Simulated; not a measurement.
# ZnO₂: a line through a two-coordinate scan, part 3 of 3

Aim: follow the energy of ZnO₂ (Pa-3, No. 205; 12 atoms in the cell) along one coordinate, shift of O5 along [1 0 0], with the other held at shift of O5 along [0 0 1] = 0.327 Å.

DFT PBE, scalar-relativistic, plane waves, PAW.

### 8 Changed: xc pbesol, occupations.method methfessel_paxton, occupations.width 0.001, preconditioner none

input.yaml

```yaml
crystal:
  lattice:
    - [4.9482654071, 0.0, 0.0]
    - [0.0, 4.9482654071, 0.0]
    - [0.0, 0.0, 4.9482654071]
  atoms:
    - { symbol: Zn, position: [0.0, 0.5, 0.5] }
    - { symbol: Zn, position: [0.5, 0.5, 0.0] }
    - { symbol: Zn, position: [0.5, 0.0, 0.5] }
    - { symbol: Zn, position: [0.0, 0.0, 0.0] }
    - { symbol: O, position: [0.4128786629, 0.0871213371, 0.9789017989] }
    - { symbol: O, position: [0.0871213371, 0.9128786629, 0.4128786629] }
    - { symbol: O, position: [0.9128786629, 0.4128786629, 0.0871213371] }
    - { symbol: O, position: [0.5871213371, 0.5871213371, 0.5871213371] }
    - { symbol: O, position: [0.4128786629, 0.4128786629, 0.4128786629] }
    - { symbol: O, position: [0.0871213371, 0.5871213371, 0.9128786629] }
    - { symbol: O, position: [0.9128786629, 0.0871213371, 0.5871213371] }
    - { symbol: O, position: [0.5871213371, 0.9128786629, 0.0871213371] }
basis:
  ecutwfc: 420
kpoints:
  mp_grid: { grid: [6, 6, 6] }
hamiltonian:
  xc: pbesol
  pseudopotentials: { kind: paw, paw: { folder: soft_1 } }
scf:
  occupations: { method: methfessel_paxton, width: 0.001 }
  mixing: { preconditioner: none }
output:
  forces: true
  eigenvalues: true
  stress: true
```

Command:

```console
$ dft run input.yaml --threads 4 --pin off --max-ram 8192MiB --backend cpu --events-out ev --progress --plain --runs-dir out
```

The program printed:

```text
Warning: <dir> the record states the generating functional pbe (its physics header spells it `PBE`), which answers neither for hamiltonian.xc's functional nor for the pbesol family's — results may be inconsistent (PPs are generated against a specific XC)
Warning: <dir> the record states the generating functional pbe (its physics header spells it `PBE`), which answers neither for hamiltonian.xc's functional nor for the pbesol family's — results may be inconsistent (PPs are generated against a specific XC)
Warning: RAYON_NUM_THREADS=4 ignored (pool sized by the plan → 4); use --threads N
Engine: dft, aarch64-unknown-linux-gnu
Pseudopotentials: kind: paw
Pseudopotential: Zn, paw, valence charge 12, recommended cutoff 420 eV (normal), <dir>
Pseudopotential: O, paw, valence charge 6, recommended cutoff 420 eV (normal), <dir>
Functional definition: PBEsol
  exchange = pbesol_x
  correlation = pbesol_c
Crystal: 12 atoms, lattice volume = 121.160 Å³
Basis set: ecut = 420 eV, 2373 PW (Γ), exchange–correlation on 72×72×72 points (8 copies of the dense FFT grid, shifted against one another)
Bands: 60, of which v1, the nominal top of the filled ones, is band 48 counted from 1 (47 counted from 0)
Symmetry: 1 space group operations
Space group: P1 (ITA 1), of the structure as read, at distance tolerance 4.9e-5 Å
k-points: 112 of 216 (time reversal used)
Non-local potential: Zn, projectors of the file, l = 0: 2, l = 1: 2, l = 2: 3, l = 3: 1
Non-local potential: O, projectors of the file, l = 0: 2, l = 1: 2, l = 2: 1
PAW form: soft (Blöchl's): semilocal exchange-correlation on the pseudo side does not see the compensation charge
PAW frozen core: Zn, regenerated for the run's functional, and the local potential with it (the file was generated under x = pbe(κ = 0.804, μ = 0.2195149727645171), c = pbe(β = 0.06672455060314922))
PAW frozen core: O, regenerated for the run's functional, and the local potential with it (the file was generated under x = pbe(κ = 0.804, μ = 0.2195149727645171), c = pbe(β = 0.06672455060314922))
PAW one-centre angular grid: Zn, 590 points (default); XC on 64 Gauss nodes
PAW one-centre angular grid: O, 110 points (default); XC on 64 Gauss nodes
Initial density: superposition of atomic densities (chi_scale 0.1, normalization cell, long waves kept (reshape's long-wave potential 0.03 eV rms))
Initial wavefunctions: pseudopotential atomic-orbital guess
Functional: x = pbesol(κ = 0.804, μ = 0.12345679012345678), c = pbesol(β = 0.046)
SCF iter   1: F=—  HF=-17606.904244 eV  |F-HF|=—  |Δ(HF+E_count)|=         —  Δρ=1.73e-1  dr2=2.22e1  ethr=3.10e-3  ⟨swp⟩=6.2  Hψ=25963  notcnv=0  defer=74
SCF iter   2: F=—  HF=-17600.685061 eV  |F-HF|=—  |Δ(HF+E_count)|=    6.22e0  S|Δr|=    0.00e0  Δρ=8.47e-2  dr2=4.80e0  ethr=3.10e-3  ⟨swp⟩=4.0  Hψ=17919  notcnv=0  defer=626
SCF iter   3: F=—  HF=-17598.916502 eV  |F-HF|=—  |Δ(HF+E_count)|=    1.77e0  S|Δr|=    0.00e0  Δρ=3.58e-2  dr2=5.79e-1  ethr=3.10e-3  ⟨swp⟩=3.0  Hψ=12866  notcnv=0  defer=388
automatic band count: iteration 3 solves 58 bands in place of 60: the levels show a gap, and the empty bands left out lie too high to hold charge; the band table lists the bands solved (type scf.n_extra_bands for more)
SCF iter   4: F=—  HF=-17598.783360 eV  |F-HF|=—  |Δ(HF+E_count)|=   1.33e-1  S|Δr|=    0.00e0  Δρ=9.58e-3  dr2=4.61e-2  ethr=6.04e-4  ⟨swp⟩=2.7  Hψ=11958  notcnv=0  defer=325
automatic band count: iteration 4 solves 56 bands in place of 58: the levels show a gap, and the empty bands left out lie too high to hold charge; the band table lists the bands solved (type scf.n_extra_bands for more)
SCF iter   5: F=—  HF=-17598.786924 eV  |F-HF|=—  |Δ(HF+E_count)|=   3.56e-3  S|Δr|=    0.00e0  Δρ=5.21e-3  dr2=2.40e-2  ethr=4.80e-5  ⟨swp⟩=3.0  Hψ=12185  notcnv=0  defer=213
automatic band count: iteration 5 solves 55 bands in place of 56: the levels show a gap, and the empty bands left out lie too high to hold charge; the band table lists the bands solved (type scf.n_extra_bands for more)
SCF iter   6: F=—  HF=-17598.787643 eV  |F-HF|=—  |Δ(HF+E_count)|=   7.19e-4  S|Δr|=    0.00e0  Δρ=3.02e-3  dr2=9.90e-3  ethr=2.50e-5  ⟨swp⟩=3.1  Hψ=11782  notcnv=0  defer=213
SCF iter   7: F=—  HF=-17598.785884 eV  |F-HF|=—  |Δ(HF+E_count)|=   1.76e-3  S|Δr|=    0.00e0  Δρ=6.43e-4  dr2=3.80e-4  ethr=1.03e-5  ⟨swp⟩=2.8  Hψ=11722  notcnv=0  defer=261
SCF iter   8: F=—  HF=-17598.785937 eV  |F-HF|=—  |Δ(HF+E_count)|=   5.33e-5  S|Δr|=    0.00e0  Δρ=4.99e-4  dr2=2.51e-4  ethr=3.96e-7  ⟨swp⟩=3.4  Hψ=12386  notcnv=0  defer=261
SCF iter   9: F=—  HF=-17598.785889 eV  |F-HF|=—  |Δ(HF+E_count)|=   4.81e-5  S|Δr|=    0.00e0  Δρ=1.09e-4  dr2=7.17e-6  ethr=2.61e-7  ⟨swp⟩=2.9  Hψ=11703  notcnv=0  defer=289
SCF iter  10: F=—  HF=-17598.785824 eV  |F-HF|=—  |Δ(HF+E_count)|=   6.48e-5  S|Δr|=    0.00e0  Δρ=3.86e-5  dr2=1.26e-6  ethr=7.47e-9  ⟨swp⟩=2.0  Hψ=11562  notcnv=0  defer=290
SCF iter  11: F=—  HF=-17598.785824 eV  |F-HF|=—  |Δ(HF+E_count)|=   9.09e-8  S|Δr|=    0.00e0  Δρ=2.67e-5  dr2=7.13e-7  ethr=1.31e-9  ⟨swp⟩=2.0  Hψ=11241  notcnv=0  defer=290
SCF iter  12: F=—  HF=-17598.785824 eV  |F-HF|=—  |Δ(HF+E_count)|=   1.24e-7  S|Δr|=    0.00e0  Δρ=1.20e-5  dr2=1.38e-7  ethr=7.43e-10  ⟨swp⟩=2.0  Hψ=10303  notcnv=0  defer=290
SCF iter  13: F=-17598.785824 eV  HF=-17598.785824 eV  |F-HF|=9.23e-9  |Δ(HF+E_count)|=   2.84e-8  S|Δr|=    0.00e0  Δρ=3.49e-6  dr2=1.15e-8  ethr=1.04e-10  ⟨swp⟩=10.3  Hψ=26056  notcnv=0
SCF 1 converged in 13 iterations: F = -17598.785824 eV  dr2 = 1.15e-8
SCF converged after 13 iterations
Stability not checked: this state was not tested for a lower state beside it, because cold or Methfessel-Paxton smearing, or corrected tetrahedra, fill the levels in a way that the test cannot read (fill_not_monotonic; see scf.lower_state_search)
Free energy (F): -17598.785824 eV
Harris-Foulkes:  -17598.785824 eV  (|F-HF|=9.23e-9)
Internal energy: -17598.785824 eV  (E = F + TS)
E sigma→0 (E₀):  -17598.785824 eV
Fermi energy:    9.275450 eV
Step filling:    the computed levels leave a gap of 1.5880 eV = 1588.0 smearing widths at the electron count; against every level under it full and every level over it empty, smearing changes F+E_penalty+E_count by +0.00e0 meV and its σ→0 estimate by +0.00e0 meV
--- Per-component energies (eV) ---
  E_band       = 91.882648
  E_kinetic    = 1915.392152
  E_local      = -9644.771709  (includes V_loc(G=0)·N_el)
  E_nonlocal   = 3733.317769
  E_hartree    = 3521.218029
  E_xc         = -866.012399
  E_vxc        = -917.455571  (∫ρ·V_xc dr)
  E_paw        = -8702.711964  (= ΣΔE_a)
  E_vpaw       = -2037.041832  (= ΣTr[D̂ρ^β])
  E_aug_tail   = 0.004788  (compensation charges beyond the density's cutoff)
  E_ewald      = -7558.694217
  E_core_change = 3.471727  (= ΣΔE_core)
  E_smearing   = -0.000000  (= −TS)
  E_closure    = -0.000000  (closes the sum)
  Σ components = -17598.785824   (vs F -17598.785824, Δ=0.00e0)
--- Forces (eV/Å), atoms counted from 1 ---
  atom   1  Zn     0.01253561     0.01302294    -0.02425057
  atom   2  Zn     0.05087174     0.02597584     0.06496149
  atom   3  Zn     0.02103754    -0.02849199     0.06474569
  atom   4  Zn    -0.01844303    -0.02853693     0.08153195
  atom   5  O     -2.93953166     2.92465440    -3.55296546
  atom   6  O     -0.10819208     0.06834521     0.47172959
  atom   7  O      0.12106200     0.15565602    -0.10366438
  atom   8  O     -0.15216780    -0.02414354     0.18589872
  atom   9  O      0.16993737     0.04853737     0.32651479
  atom  10  O     -0.08565246    -0.16879125     0.05715965
  atom  11  O      0.04595014    -0.10986380    -0.00088440
  atom  12  O      2.88266783    -2.87637188     2.42915710
  max |Σ_I F_I| component: 7.52e-5 eV/Å
--- Stress (GPa, compression-positive) ---
       -4.338295      -2.881705       2.844222
       -2.881705      -4.071600      -2.830284
        2.844223      -2.830284      -4.116022
  P = ⅓ Tr σ = -4.1753 GPa (-41.753 kbar)
--- Band table (eV; the first three rows and the last of 112) ---
  k-point 0: bands = ["-15.5612", "-13.9181", "-13.4415", "-13.3988", "-7.7815", "-7.7352", "-7.5009", "-6.5990", "-0.0072", "0.4658", "0.5356", "0.5759", "1.2830", "1.3131", "1.6588", "2.0579", "2.1269", "2.1465", "2.1787", "2.2391", "2.3155", "2.4185", "2.6056", "2.6786", "2.6959", "2.7812", "2.7997", "2.8556", "2.8771", "2.9066", "2.9306", "2.9569", "2.9774", "3.0075", "3.1917", "3.2168", "3.3171", "3.3978", "3.4550", "3.7724", "4.8769", "4.9117", "5.2657", "7.7627", "7.8742", "7.9194", "8.3203", "8.4815", "10.6266", "11.2108", "11.2940", "11.4098", "13.9678", "14.1265", "14.7982"]
  k-point 1: bands = ["-15.5540", "-13.8931", "-13.4420", "-13.4187", "-7.7886", "-7.7323", "-7.5286", "-6.6132", "-0.0353", "0.4073", "0.4748", "0.5444", "1.2711", "1.3357", "1.5532", "1.8592", "2.0352", "2.0921", "2.1831", "2.2325", "2.3050", "2.3740", "2.5684", "2.6528", "2.6745", "2.7116", "2.8135", "2.8586", "2.8794", "2.9014", "2.9448", "2.9980", "3.0102", "3.0342", "3.2219", "3.3478", "3.5017", "3.5895", "3.7009", "3.9222", "5.0699", "5.1672", "5.3199", "7.6769", "7.7122", "7.8816", "8.1133", "8.4488", "10.3856", "11.2088", "11.3333", "11.6946", "13.7921", "14.2382", "14.6648"]
  k-point 2: bands = ["-15.5394", "-13.8310", "-13.4954", "-13.4185", "-7.8039", "-7.7148", "-7.5946", "-6.6405", "-0.1014", "0.1956", "0.4104", "0.5103", "1.2412", "1.4003", "1.4750", "1.5860", "1.8692", "2.0322", "2.1286", "2.2277", "2.2586", "2.4472", "2.4649", "2.6147", "2.6743", "2.7105", "2.8176", "2.8517", "2.8752", "2.8783", "2.9778", "3.0022", "3.0709", "3.1819", "3.2943", "3.3879", "3.5713", "3.7924", "4.1024", "4.4328", "5.3924", "5.7580", "5.8508", "7.1265", "7.3266", "7.7062", "7.8512", "8.3882", "10.3260", "10.9827", "11.3530", "12.1514", "13.5161", "14.2888", "14.4500"]
  k-point 111: bands = ["-15.4870", "-13.5748", "-13.5291", "-13.4999", "-7.9392", "-7.8947", "-7.8573", "-6.8701", "0.2260", "0.2660", "0.4732", "0.5641", "0.7553", "1.2118", "1.2783", "1.2911", "1.3498", "1.3665", "1.4024", "1.4511", "2.6699", "2.6979", "2.7827", "2.8272", "2.8278", "2.8788", "2.8995", "2.9183", "2.9268", "2.9465", "2.9754", "3.0107", "3.7906", "3.8250", "3.9146", "3.9369", "5.0064", "5.2126", "5.4252", "5.4675", "5.8724", "5.9360", "5.9783", "6.0269", "6.1021", "6.1141", "6.8254", "7.2234", "11.3593", "11.4634", "11.5010", "13.1860", "13.6037", "14.1317", "14.3018"]
```

Wall time 60 s (4 threads of Arm Neoverse N1, shared host); peak memory 0.8 GiB.

```tsv
run	ending	energy change	pressure (GPa)	gap (eV)	force (eV/Å)	cycles	time
step 7	converged	-	3.0	1.69	5.80	10	67 s
variant	converged	not comparable	-4.2	1.59	5.46	13	60 s
```

Total energies don't compare across a change of functional; the pressure goes from 3.0 to -4.2 GPa, the gap on the mesh goes from 1.69 to 1.59 eV and the largest force goes from 5.80 to 5.46 eV/Å. The smearing changed too.

### 9 The run at (0.163 Å, 0.327 Å)

input.yaml

```yaml
crystal:
  lattice:
    - [4.9482654071, 0.0, 0.0]
    - [0.0, 4.9482654071, 0.0]
    - [0.0, 0.0, 4.9482654071]
  atoms:
    - { symbol: Zn, position: [0.0, 0.5, 0.5] }
    - { symbol: Zn, position: [0.5, 0.5, 0.0] }
    - { symbol: Zn, position: [0.5, 0.0, 0.5] }
    - { symbol: Zn, position: [0.0, 0.0, 0.0] }
    - { symbol: O, position: [0.4458801264, 0.0871213371, 0.9789017989] }
    - { symbol: O, position: [0.0871213371, 0.9128786629, 0.4128786629] }
    - { symbol: O, position: [0.9128786629, 0.4128786629, 0.0871213371] }
    - { symbol: O, position: [0.5871213371, 0.5871213371, 0.5871213371] }
    - { symbol: O, position: [0.4128786629, 0.4128786629, 0.4128786629] }
    - { symbol: O, position: [0.0871213371, 0.5871213371, 0.9128786629] }
    - { symbol: O, position: [0.9128786629, 0.0871213371, 0.5871213371] }
    - { symbol: O, position: [0.5871213371, 0.9128786629, 0.0871213371] }
basis:
  ecutwfc: 420
kpoints:
  mp_grid: { grid: [6, 6, 6] }
hamiltonian:
  xc: pbe
  pseudopotentials: { kind: paw, paw: { folder: soft_1 } }
scf:
  occupations: { method: gaussian, width: 0.05 }
output:
  forces: true
  stress: true
  eigenvalues: true
```

Command:

```console
$ dft run input.yaml --threads 4 --pin off --max-ram 8192MiB --backend cpu --events-out ev --progress --plain --runs-dir out
```

The program printed, cut to the lines that bear on the results:

```text
[...]
SCF converged after 10 iterations
Free energy (F): -17802.964880 eV
[...]
E sigma→0 (E₀):  -17802.964880 eV
Fermi energy:    9.641233 eV
[...]
--- Forces (eV/Å), atoms counted from 1 ---
  atom   1  Zn     0.00120999     0.00975089    -0.03379462
  atom   2  Zn     0.12015197     0.10166550     0.07035258
  atom   3  Zn     0.04018367    -0.02036857     0.27156759
[...]
  atom   5  O     -7.41406739     7.20363532    -6.72830463
  atom   6  O      0.15989086    -0.04206504     0.27159473
  atom   7  O      0.20192831     0.04818451     0.03667935
  atom   8  O     -0.00442673     0.08006979     0.31728518
[...]
--- Stress (GPa, compression-positive) ---
        5.472515      -6.968908       5.610248
       -6.968908       8.063929      -5.974048
        5.610248      -5.974048       4.754115
  P = ⅓ Tr σ = 6.0969 GPa (60.969 kbar)
--- Band table (eV; the first three rows and the last of 112) ---
[...]
```

It took 51 s on 4 threads of Arm Neoverse N1, shared host; peak memory 0.81 GiB.

On the map this point reads 1.51 eV.

### 10 Grid point (0.327 Å, 0.327 Å)

Changes to input.yaml since step 9:

```diff
@@ -10,3 +10,3 @@
     - { symbol: Zn, position: [0.0, 0.0, 0.0] }
-    - { symbol: O, position: [0.4458801264, 0.0871213371, 0.9789017989] }
+    - { symbol: O, position: [0.4789017989, 0.0871213371, 0.9789017989] }
     - { symbol: O, position: [0.0871213371, 0.9128786629, 0.4128786629] }
```

Command:

```console
$ dft run input.yaml --threads 4 --pin off --max-ram 8192MiB --backend cpu --events-out ev --progress --plain --runs-dir out
```

The program printed:

```text
[... 37 lines left out ...]
SCF 1 converged in 11 iterations: F = -17801.428103 eV  dr2 = 9.28e-9
SCF converged after 11 iterations
Free energy (F): -17801.428103 eV
Harris-Foulkes:  -17801.428103 eV  (|F-HF|=6.15e-10)
Internal energy: -17801.428103 eV  (E = F + TS)
E sigma→0 (E₀):  -17801.428103 eV
Fermi energy:    9.802794 eV
--- Per-component energies (eV) ---
  E_band       = 97.646964
  E_kinetic    = 1929.579081
  E_local      = -9735.519475  (includes V_loc(G=0)·N_el)
  E_nonlocal   = 3732.303035
  E_hartree    = 3570.274766
  E_xc         = -877.020640
  E_vxc        = -922.703274  (∫ρ·V_xc dr)
  E_paw        = -8905.083123  (= ΣΔE_a)
  E_vpaw       = -2046.563087  (= ΣTr[D̂ρ^β])
  E_aug_tail   = 0.004882  (compensation charges beyond the density's cutoff)
  E_ewald      = -7515.966629
  E_smearing   = -0.000000  (= −TS)
  E_closure    = 0.000000  (closes the sum)
  Σ components = -17801.428103   (vs F -17801.428103, Δ=0.00e0)
--- Forces (eV/Å), atoms counted from 1 ---
  atom   1  Zn    -0.00514771     0.00722882    -0.04082529
  atom   2  Zn     0.13782101     0.14685737     0.10955198
  atom   3  Zn     0.05787975    -0.03458202     0.40970960
  atom   4  Zn     0.41306849    -0.00895416     0.08676261
  atom   5  O    -11.20396587    13.77441648   -11.22060129
  atom   6  O      0.36070799    -0.07738068     0.15779404
  atom   7  O      0.36638488     0.09229007     0.07245028
  atom   8  O      0.03627880     0.04481256     0.35966438
  atom   9  O     -0.10122721    -0.07461751     0.19443726
  atom  10  O      0.22272124    -0.03998535    -0.07350546
  atom  11  O     -0.05215239     0.05549120     0.19469671
  atom  12  O      9.76768936   -13.88568604     9.74992353
  max |Σ_I F_I| component: 1.09e-4 eV/Å
--- Stress (GPa, compression-positive) ---
        7.659545     -10.729600       7.976046
      -10.729599      15.963656     -10.578685
        7.976046     -10.578686       7.934473
  P = ⅓ Tr σ = 10.5192 GPa (105.192 kbar)
--- Band table (eV; the first three rows and the last of 112) ---
  k-point 0: bands = ["-19.0914", "-13.8360", "-13.3366", "-13.2830", "-7.7379", "-7.6881", "-7.4461", "-5.3944", "-0.4677", "0.3039", "0.3367", "0.6985", "0.7597", "0.8298", "1.8546", "2.2229", "2.2551", "2.2767", "2.3106", "2.3423", "2.4842", "2.5183", "2.7296", "2.8324", "2.8487", "2.8618", "2.9349", "2.9594", "3.0054", "3.0398", "3.0477", "3.0961", "3.1273", "3.1589", "3.2020", "3.2593", "3.4158", "3.6280", "3.8122", "3.8968", "4.9933", "5.3975", "5.4449", "7.8996", "8.0404", "8.0659", "9.2214", "9.2828", "10.8007", "11.3846", "11.4567", "11.6191", "14.3828", "14.7397", "15.2047"]
  k-point 1: bands = ["-19.0898", "-13.8039", "-13.3526", "-13.2889", "-7.7413", "-7.6931", "-7.4744", "-5.4078", "-0.4815", "0.1157", "0.2821", "0.7116", "0.8244", "0.9321", "1.7373", "1.9124", "2.1109", "2.2523", "2.3545", "2.3822", "2.4438", "2.5855", "2.6804", "2.7767", "2.8053", "2.8812", "2.9218", "2.9577", "3.0317", "3.0457", "3.0554", "3.1207", "3.1304", "3.2012", "3.2838", "3.4672", "3.6495", "3.7700", "3.8365", "4.0705", "5.1585", "5.4899", "5.6215", "7.7983", "7.8639", "8.0233", "9.0748", "9.2379", "10.5743", "11.3711", "11.5490", "11.8450", "14.1451", "14.7001", "15.1836"]
  k-point 2: bands = ["-19.0867", "-13.7223", "-13.4168", "-13.2857", "-7.7537", "-7.6887", "-7.5393", "-5.4336", "-0.4995", "-0.1443", "0.1672", "0.6785", "0.9250", "1.0621", "1.6169", "1.6676", "1.9079", "2.2052", "2.2998", "2.3674", "2.4032", "2.6147", "2.6494", "2.7142", "2.7987", "2.8936", "2.9104", "2.9477", "3.0435", "3.0502", "3.0960", "3.1293", "3.2399", "3.3545", "3.3960", "3.5675", "3.7462", "3.8979", "4.0380", "4.5674", "5.5339", "5.8362", "6.1934", "7.2432", "7.5031", "7.9861", "8.7241", "9.1663", "10.5086", "11.1567", "11.5908", "12.3040", "13.6574", "14.5676", "15.1230"]
  k-point 111: bands = ["-19.0722", "-13.4686", "-13.4230", "-13.3754", "-7.8859", "-7.8492", "-7.8004", "-5.6664", "-0.3632", "-0.2299", "0.2310", "0.6728", "0.7465", "1.2945", "1.3142", "1.4644", "1.4955", "1.5584", "1.5964", "1.6040", "2.8508", "2.8748", "2.9017", "2.9171", "2.9601", "2.9795", "2.9845", "3.0005", "3.0701", "3.1106", "3.1329", "3.1749", "3.6612", "3.7564", "4.0410", "4.0554", "4.8381", "4.9320", "5.5637", "5.6082", "6.0300", "6.1016", "6.1508", "6.1731", "6.2524", "6.2766", "8.2983", "8.4490", "11.4569", "11.5247", "11.6943", "13.3673", "13.8572", "13.9563", "14.5239"]
```

Run time: 51 s. Hardware: 4 threads of Arm Neoverse N1, shared host; peak memory 0.81 GiB.

Energy on the map's scale: 3.04 eV.

### 11 The line in numbers

What follows sums up all 3 parts.

| shift of O5 along [1 0 0] (Å) | step | energy (eV) | slope (eV per Å) | pressure (GPa) | band gap on the k-mesh (eV) | largest force on an atom (eV/Å) |
| --- | --- | --- | --- | --- | --- | --- |
| −0.490 | 3 | 2.13 | −10.1 | 5.0 | 0.76 | 10.4 |
| −0.327 | 4 | 0.94 | −4.9 | 2.2 | 1.66 | 5.2 |
| −0.163 | 5 | 0.47 | −0.9 | 1.7 | 1.84 | 2.5 |
| 0.000 | 7 | 0.65 | 3.1 | 3.0 | 1.69 | 5.8 |
| 0.163 | 9 | 1.51 | 7.4 | 6.1 | 1.43 | 12.3 |
| 0.327 | 10 | 3.04 | 11.2 | 10.5 | 1.04 | 21.0 |
| 0.490 | – | 5.05 | 12.9 | 15.8 | 0.72 | 31.0 |

Energies count from the relaxed crystal. Rows without a step come from runs not printed here or follow by symmetry. Slopes come from the forces (and the stress, where the cell changes), not from differences of energies.

```tsv
run	outcome
step 6, run with ecutwfc 350 eV, occupations.method tetrahedron, width left out (against step 5)	+41.9 meV/atom
step 8, run with xc pbesol, occupations.method methfessel_paxton, occupations.width 0.001, preconditioner none (against step 7)	converged; the pressure goes from 3.0 to -4.2 GPa; the gap on the mesh goes from 1.69 to 1.59 eV
```

In words: The lowest point of the line is at −0.163 Å, 0.47 eV from the zero. Energies and slopes round the minimum, fitted together, put the minimum at −0.1258 Å, with a curvature of about 24 eV per Å². The highest point computed, at 0.490 Å, lies 4.59 eV above the lowest. This is one cut through a surface in two coordinates; the map's lowest point lies off it. The host is rigid and the atom is kept to this plane, so wells and barriers of the map are not those of diffusion. The gap on the mesh closes on part of the grid. Where forces pass 15 eV/Å atoms stand far too close, the PAW spheres overlap strongly and those numbers are rough.

These are semilocal Kohn-Sham gaps, which aren't the measured quantity. Such gaps usually fall short of the measured ones.
